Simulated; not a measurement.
# CuSe (P6_3/mmc): seeking the equilibrium cell, part 4 of 4

Where does the pressure of CuSe (P6_3/mmc) vanish?

DFT r²SCAN, scalar-relativistic, plane waves, PAW. Earlier steps stand in the parts before.

## Step 5: A new volume, run 4

A COD entry behind a cell of this session may itself be a prediction, so a difference from it is no test against experiment.

Input file input.yaml:

```yaml
crystal:
  lattice:
    - [3.9824406157, 0.0, 0.0]
    - [-1.9912203078, 3.4488947423, 0.0]
    - [0.0, 0.0, 17.3767128294]
  atoms:
    - { symbol: Cu, position: [0.3333333333, 0.6666666667, 0.107722701], spin: 0.05 }
    - { symbol: Cu, position: [0.6666666667, 0.3333333333, 0.607722701], spin: 0.05 }
    - { symbol: Cu, position: [0.3333333333, 0.6666666667, 0.392277299], spin: 0.05 }
    - { symbol: Cu, position: [0.6666666667, 0.3333333333, 0.892277299], spin: 0.05 }
    - { symbol: Cu, position: [0.3333333333, 0.6666666667, 0.75], spin: 0.05 }
    - { symbol: Cu, position: [0.6666666667, 0.3333333333, 0.25], spin: 0.05 }
    - { symbol: Se, position: [0.0, 0.0, 0.068985487] }
    - { symbol: Se, position: [0.0, 0.0, 0.568985487] }
    - { symbol: Se, position: [0.0, 0.0, 0.431014513] }
    - { symbol: Se, position: [0.0, 0.0, 0.931014513] }
    - { symbol: Se, position: [0.3333333333, 0.6666666667, 0.25] }
    - { symbol: Se, position: [0.6666666667, 0.3333333333, 0.75] }
basis:
  ecutwfc: 500
  ecutrho_ratio: 4
kpoints:
  mp_grid: { grid: [8, 8, 2] }
hamiltonian:
  xc: r2scan
scf:
  occupations: { method: gaussian, width: 0.05 }
output:
  forces: true
  stress: true
  eigenvalues: true
  populations: true
magnetization:
  spin_polarized: true
relax:
  f_tol: 0.01
  max_steps: 40
  cell: { stress_tol: 0.1, fix: [volume] }
```

Command:

```
$ dft run input.yaml --threads 8 --pin off --max-ram 22528MiB --backend cpu --events-out ev --progress --plain --runs-dir out
```

The program printed (excerpt; [...] marks lines left out):

```text
Warning: RAYON_NUM_THREADS=8 ignored (pool sized by the plan → 8); use --threads N
[...]
Pseudopotentials: kind: paw
Pseudopotential: Cu, paw, valence charge 19, recommended cutoff 500 eV (meta_gga), Cu.paw
Pseudopotential: Se, paw, valence charge 16, recommended cutoff 500 eV (meta_gga), Se.paw
Functional definition: r2SCAN
[...]
Crystal: 12 atoms, lattice volume = 238.669 Å³
Basis set: ecut = 500 eV, 6081 PW (Γ), exchange–correlation on 120×120×512 points (64 copies of the dense FFT grid, shifted against one another)
[...]
WARN: the starting moments were not kept: the SCF closed with an absolute magnetisation of 3.1e-5 μB, where they sum to 0.3 μB in size (6 sites). That is at most 0.1 of that sum. Measured as dr2_m measures the in/out step, that magnetisation stands 1.8e-10 eV from none, at or under the [...]
    - { symbol: Se, position: [0.33333333333333326, 0.6666666666666666, 0.25] }
    - { symbol: Se, position: [0.6666666666666665, 0.33333333333333326, 0.75] }
--- Löwdin populations: 12 sites ---
  site symbol       q [e]    m [muB]
     0     Cu     18.3693    -0.0000
     1     Cu     18.3693    -0.0000
     2     Cu     18.3693    -0.0000
     3     Cu     18.3693    -0.0000
     4     Cu     18.4064     0.0000
     5     Cu     18.4064     0.0000
     6     Se     16.3244    -0.0000
     7     Se     16.3244    -0.0000
     8     Se     16.3244    -0.0000
     9     Se     16.3244    -0.0000
    10     Se     16.7331    -0.0000
    11     Se     16.7331    -0.0000
  spilling = 0.004506 (of n_electrons = 210.000000)
```

Run time: 90 s. Hardware: 8 threads of Arm Neoverse V1, shared host; peak memory 2.8 GiB.

The steps of the relaxation:

```csv
step,energy from step 1 (meV/atom),largest force component (eV/Å),pressure (GPa),volume (Å³/atom)
1,0.0,0.058,0.05,19.889
2,-0.1,0.007,0.00,19.889
3,-0.1,0.007,0.00,19.889
```

Step 1 is the start. Step 3 repeats the geometry before it on a plane-wave basis chosen anew for the final cell, which leaves the energy as it was.

Read off: volume 19.889 Å³/atom, pressure 0.00 GPa, a metal on this mesh, no moment left.

## Step 6: The runs together

```csv
run,functional,volume (Å³/atom),pressure (GPa),energy from the first of its functional (meV/atom),k mesh
1,PBE,20.529,0.11,0.0,6×6×2
2,r2SCAN,20.529,-2.15,0.0,8×8×2
3,r2SCAN,20.235,-1.21,-3.1,8×8×2
4,r2SCAN,19.889,0.00,-4.4,8×8×2
```

The functional changes along the chain: a cheaper one finds the volume first.

## Step 7: Outcome

The summary covers parts 1 to 4. Changes of volume or cell count from the first structure of part 1.

| quantity | value |
| --- | --- |
| volume | 19.889 Å³/atom |
| pressure | 0.00 GPa |
| conventional cell | a = 3.985 Å, b = 3.985 Å, c = 17.354 Å, α = 90.00°, β = 90.00°, γ = 120.00° |
| gap on the mesh | none (metal) |

In words: The volume went from 19.44 to 19.89 Å³/atom (+2.3 %), where 0.00 GPa is left. A run loses the moments it was seeded with; other starts can end magnetic.
